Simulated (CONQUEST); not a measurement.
Sc2C under changes of volume

One of the cells (18.117 Å³/atom); the others are scaled copies at fixed shape and fractional positions:

```
CELL_PARAMETERS angstrom
3.33284 0.00000 0.00000
0.00000 5.64987 0.00000
0.00000 0.00000 5.77264
ATOMIC_POSITIONS crystal
Sc 0.00000 0.28244 0.66667
Sc 0.50000 0.28244 0.16667
Sc 0.00000 0.71756 0.33333
Sc 0.50000 0.71756 0.83333
C 0.00000 0.50000 0.00000
C 0.50000 0.50000 0.50000
```

The cell comes from a database or a generator and needn't be the stable form of this composition.

```yaml
Program: CONQUEST 1.3
Functional: PBE
Potentials_or_basis: PseudoDojo NC PBE, DZP, grid of 36 × 60 × 64 points
k_mesh: 8 × 5 × 5
Occupations: fermi-dirac, width 0.05 eV
Spin: no spin polarisation
```

```tsv
volume (Å³/atom)	energy over the lowest point (meV/atom)	pressure (GPa)	largest force (eV/Å)
17.030	24.38	7.5	0.645
17.392	10.63	4.7	0.418
17.754	2.70	2.3	0.216
18.117	0.00	0.1	0.029
18.479	?	?	?
18.841	8.50	-3.8	0.333
19.204	18.98	-5.5	0.480
```

Problem. What does the run at 18.479 Å³/atom give?

Solution. Energy over the lowest point 2.05 meV/atom; pressure -1.9 GPa; largest force 0.160 eV/Å.

Worked out: A Birch-Murnaghan fit of order 3 (a polynomial in V^(-2/3)) to the other rows has its minimum at 18.13 Å³/atom with B0 = V·E''(V) = 105 GPa and B' = 3.7 at fixed shape and positions, which overstates the stiffness. It gives 2.07 meV/atom at 18.479 Å³/atom, against the run's 2.05, and -dE/dV = -1.9 GPa, against -1.9.

Energies are extrapolated to zero smearing.

Cost: 7 timed runs behind this (PBE equation of state) needed 92 s to 1.9 min of wall time each (median 1.8 min), on one thread of AMD EPYC 9B45 (Zen 5). Launch command: `OMP_NUM_THREADS=1 Conquest`. The hosts were shared with other jobs.
